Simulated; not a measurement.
# SbH₃ (singlet): one geometry, many settings at a displaced geometry (v1)

What do other methods and options give for SbH₃ (singlet) at this geometry, and how long do they take?

Program: an electronic-structure code, Gaussian basis. Level of theory: the settings change from run to run. These are calculated values, not measurements.

10 further runs of the same task are left out: 5 that didn't finish, 5 set aside as unsound or not needed.

**1. What is computed**

The geometry is a PBE0/def2-TZVP stationary point (not a proven minimum) with its atoms shifted at random (size 0.040 Å). No spin-orbit coupling is included. Elements past krypton take def2 core potentials.

4 atoms, charge 0, spin multiplicity 1.

Atoms are counted from 1 here; the program's logs count them from 0.

Bond lengths: Sb1–H2 1.700 Å, Sb1–H3 1.690 Å, Sb1–H4 1.732 Å. Angles: H2–Sb1–H3 91.7°, H2–Sb1–H4 93.2°, H3–Sb1–H4 94.3°.

**2. CCSD on RHF/def2-SVPD**

Input file in.yaml:

```yaml
crystal:
  periodic: [false, false, false]
  atoms:
    - {symbol: Sb, position_ang: [0.000190, -0.000066, -0.022577]}
    - {symbol: H, position_ang: [1.405779, -0.004296, 0.934483]}
    - {symbol: H, position_ang: [-0.673057, 1.259616, 0.881128]}
    - {symbol: H, position_ang: [-0.755640, -1.247386, 0.911667]}
basis:
  gaussian: {orbitals: def2-SVPD}
magnetization: {spin_polarized: false}
correlation: {method: ccsd, electrons: valence}
```

Launch:

```sh
dft run in.yaml --threads 1 --pin off --events-out ev --progress --plain --max-ram 2393MiB
```

Log:

```text
Functional definition: HF
  name "HF"
  cite "Fock, Z. Phys. 61, 126 (1930) doi:10.1007/BF01340294"
  parent pbe
  exchange = exact_x
  correlation = 0
652 factors; integrals over basis functions are off by at most 3.2e-4 eV
mean field evaluation 1: about -6556.7250 eV, gradient 7.6e0 eV
mean field evaluation 2: about -6556.7281 eV, gradient 7.6e0 eV
mean field evaluation 4: about -6557.1059 eV, gradient 4.9e-1 eV
mean field evaluation 8: about -6557.1081 eV, gradient 3.4e-4 eV
mean field -6557.10814847 eV, -240.9692798886 hartree, gradient 3.0e-6 eV, S^2 0.000000; 0 other end points of the search recorded, 0 dependent functions left out
4 core orbitals not correlated: weight in the atoms' cores, before any rotation towards them, 1.000 or more for the frozen orbitals, at most 0.000 for the correlated occupied ones
reference -6557.10814847 eV, -240.9692798886 hartree; 9, 9 occupied and 43, 43 virtual orbitals, 652 factors
second order -3.84862350 eV of doubles, -0.00000000 eV of singles
cycle   1  -4.36918758 eV  change   -5.2e-1 eV  update   6.3e-2
cycle   2  -4.58913549 eV  change   -2.2e-1 eV  update   2.3e-2
cycle   3  -4.60320449 eV  change   -1.4e-2 eV  update   6.8e-3
cycle   4  -4.60226573 eV  change    9.4e-4 eV  update   2.4e-3
cycle   5  -4.60200587 eV  change    2.6e-4 eV  update   6.5e-4
cycle   6  -4.60192051 eV  change    8.5e-5 eV  update   1.8e-4
cycle   7  -4.60194826 eV  change   -2.8e-5 eV  update   6.2e-5
cycle   8  -4.60195594 eV  change   -7.7e-6 eV  update   1.8e-5
Total energy: -6561.71010441 eV, -241.1383986501 hartree
```

Wall time 3 s (1 thread of Intel Xeon at 2.50GHz, shared host).

From the report: correlation -4.6020 eV; T1 0.010; largest double amplitude 0.05.

**3. MP2 on UHF/def2-SVP**

Changes to in.yaml since step 2:

```diff
@@ -8,4 +8,4 @@
 basis:
-  gaussian: {orbitals: def2-SVPD}
-magnetization: {spin_polarized: false}
-correlation: {method: ccsd, electrons: valence}
+  gaussian: {orbitals: def2-SVP}
+magnetization: {spin_polarized: true, initial_magnetization: 0}
+correlation: {method: mp2, electrons: outside_noble_gas}
```

Same command.

Log:

```text
Functional definition: HF
  name "HF"
  cite "Fock, Z. Phys. 61, 126 (1930) doi:10.1007/BF01340294"
  parent pbe
  exchange = exact_x
  correlation = 0
487 factors; integrals over basis functions are off by at most 5.1e-4 eV
mean field evaluation 1: about -6556.7235 eV, gradient 5.4e0 eV
mean field evaluation 2: about -6556.7293 eV, gradient 5.4e0 eV
mean field evaluation 4: about -6557.1000 eV, gradient 3.0e-1 eV
mean field evaluation 8: about -6557.1007 eV, gradient 2.0e-3 eV
mean field -6557.10068170 eV, -240.9690054901 hartree, gradient 2.8e-6 eV, S^2 0.000000; 0 other end points of the search recorded, 0 dependent functions left out
9 core orbitals not correlated: weight in the atoms' cores, before any rotation towards them, 0.999 or more for the frozen orbitals, at most 0.000 for the correlated occupied ones
reference -6557.10068170 eV, -240.9690054901 hartree; 4, 4 occupied and 28, 28 virtual orbitals, 487 factors
second order -2.96518364 eV of doubles, -0.00000000 eV of singles
Total energy: -6560.06586534 eV, -241.0779739790 hartree
```

Run time: 1.1 s. Hardware: 1 thread of Intel Xeon at 2.50GHz, shared host.

From the report: ⟨S²⟩ of the determinant 0.000 (pure singlet: 0.00).

**4. MP2 on UHF/def2-SVPD**

Changes to in.yaml since step 3:

```diff
@@ -8,4 +8,5 @@
 basis:
-  gaussian: {orbitals: def2-SVP}
+  gaussian: {orbitals: def2-SVPD, point_charges: [{charge: 1.00, position_ang: [3.946, -0.125, -0.415]}]}
 magnetization: {spin_polarized: true, initial_magnetization: 0}
-correlation: {method: mp2, electrons: outside_noble_gas}
+correlation: {method: mp2, electrons: valence}
+output: {forces: true}
```

The command is unchanged.

Log:

```text
Functional definition: HF
  name "HF"
  cite "Fock, Z. Phys. 61, 126 (1930) doi:10.1007/BF01340294"
  parent pbe
  exchange = exact_x
  correlation = 0
652 factors; integrals over basis functions are off by at most 3.2e-4 eV
mean field evaluation 1: about -6556.8921 eV, gradient 5.8e0 eV
mean field evaluation 2: about -6556.9032 eV, gradient 5.8e0 eV
mean field evaluation 4: about -6557.3291 eV, gradient 4.6e-1 eV
mean field evaluation 8: about -6557.3327 eV, gradient 2.8e-4 eV
mean field -6557.33266861 eV, -240.9775308518 hartree, gradient 2.2e-6 eV, S^2 0.000000; 0 other end points of the search recorded, 0 dependent functions left out
4 core orbitals not correlated: weight in the atoms' cores, before any rotation towards them, 1.000 or more for the frozen orbitals, at most 0.000 for the correlated occupied ones
reference -6557.33266861 eV, -240.9775308518 hartree; 9, 9 occupied and 43, 43 virtual orbitals, 652 factors
second order -3.85166017 eV of doubles, -0.00000000 eV of singles
the calculation of the forces begins
Total energy: -6561.18432878 eV, -241.1190767524 hartree
Atom 0 at     0.000190    -0.000066    -0.022577 Å, force    -0.651006    -0.391597    -0.178719 eV/Å
Atom 1 at     1.405779    -0.004296     0.934483 Å, force     0.489346    -0.050327     0.269297 eV/Å
Atom 2 at    -0.673057     1.259616     0.881128 Å, force     0.061323    -0.004629     0.045060 eV/Å
Atom 3 at    -0.755640    -1.247386     0.911667 Å, force     0.370608     0.435531    -0.247375 eV/Å
Dipole moment:    -0.463083     0.019222     0.017117 e Å
```

It took 3.6 s on 1 thread of Intel Xeon at 2.50GHz, shared host.

From the report: ⟨S²⟩ of the determinant 0.000 (pure singlet: 0.00).

**5. CCSDT(Q)/B on UHF/def2-mTZVP**

Changes to in.yaml since step 4:

```diff
@@ -8,5 +8,5 @@
 basis:
-  gaussian: {orbitals: def2-SVPD, point_charges: [{charge: 1.00, position_ang: [3.946, -0.125, -0.415]}]}
+  gaussian: {orbitals: def2-mTZVP}
 magnetization: {spin_polarized: true, initial_magnetization: 0}
-correlation: {method: mp2, electrons: valence}
-output: {forces: true}
+correlation: {method: ccsdt_q_b, electrons: outside_noble_gas}
+scf: {lower_state_search: off}
```

Launched as before.

Log:

```text
Functional definition: HF
  name "HF"
  cite "Fock, Z. Phys. 61, 126 (1930) doi:10.1007/BF01340294"
  parent pbe
  exchange = exact_x
  correlation = 0
these checks for a lower state are left out or cut short: stability, starts, cluster_reference, orbital_swaps, neighbouring_geometries, increment
925 factors; integrals over basis functions are off by at most 2.1e-7 eV
mean field evaluation 1: about -6556.6141 eV, gradient 5.5e0 eV
mean field evaluation 2: about -6556.6151 eV, gradient 5.5e0 eV
mean field evaluation 4: about -6557.0310 eV, gradient 4.4e-1 eV
mean field evaluation 8: about -6557.0331 eV, gradient 9.5e-6 eV
mean field -6557.03306171 eV, -240.9665205013 hartree, gradient 2.0e-6 eV, S^2 0.000000; 0 other end points of the search recorded, 0 dependent functions left out
9 core orbitals not correlated: weight in the atoms' cores, before any rotation towards them, 0.999 or more for the frozen orbitals, at most 0.000 for the correlated occupied ones
reference -6557.03306171 eV, -240.9665205013 hartree; 4, 4 occupied and 32, 32 virtual orbitals, 925 factors
second order -2.58301927 eV of doubles, -0.00000000 eV of singles
cycle   1  -3.06496757 eV  change   -4.8e-1 eV  update   7.2e-2
cycle   2  -3.39321336 eV  change   -3.3e-1 eV  update   3.2e-2
cycle   3  -3.42620068 eV  change   -3.3e-2 eV  update   9.7e-3
cycle   4  -3.42592774 eV  change    2.7e-4 eV  update   3.7e-3
cycle   5  -3.42630736 eV  change   -3.8e-4 eV  update   9.1e-4
cycle   6  -3.42568132 eV  change    6.3e-4 eV  update   3.6e-4
cycle   7  -3.42572801 eV  change   -4.7e-5 eV  update   1.1e-4
cycle   8  -3.42580833 eV  change   -8.0e-5 eV  update   3.2e-5
cycle   9  -3.42579955 eV  change    8.8e-6 eV  update   9.3e-6
cycle  10  -3.42579590 eV  change    3.7e-6 eV  update   2.4e-6
cycle  11  -3.42579636 eV  change   -4.6e-7 eV  update   7.3e-7
perturbative correction -0.00258713 eV, -0.0000950754 hartree
Total energy: -6560.46144520 eV, -241.0925112707 hartree
Checks for a lower state left out: stability, starts, cluster_reference, orbital_swaps, neighbouring_geometries, increment
```

It took 19 s on 1 thread of Intel Xeon at 2.50GHz, shared host; peak memory 0.25 GiB.

From the report: ⟨S²⟩ of the determinant 0.000 (pure singlet: 0.00); correlation -3.4284 eV; T1 0.018; largest double amplitude 0.05.

**6. The runs in one table**

```
                                       level         correlated  functions  energy (eV)   time
                       CCSD on RHF/def2-SVPD            valence         56   -6561.7101    3 s
                         MP2 on UHF/def2-SVP  outside noble gas         41   -6560.0659  1.1 s
MP2 on UHF/def2-SVPD (beside a point charge)            valence         56   -6561.1843  3.6 s
                CCSDT(Q)/B on UHF/def2-mTZVP  outside noble gas         45   -6560.4614   19 s
```

**7. Summary of results**

| quantity | value |
| --- | --- |
| runs | 4 |
| quickest | MP2 on UHF/def2-SVP, 1.1 s |
| slowest | CCSDT(Q)/B on UHF/def2-mTZVP, 19 s |

What this shows: Total energies in different bases, with other cores or another treatment of relativity can't be set against each other. CCSDT(Q)/B on UHF/def2-mTZVP took 17 times as long as MP2 on UHF/def2-SVP; the jobs differ in more than the method.
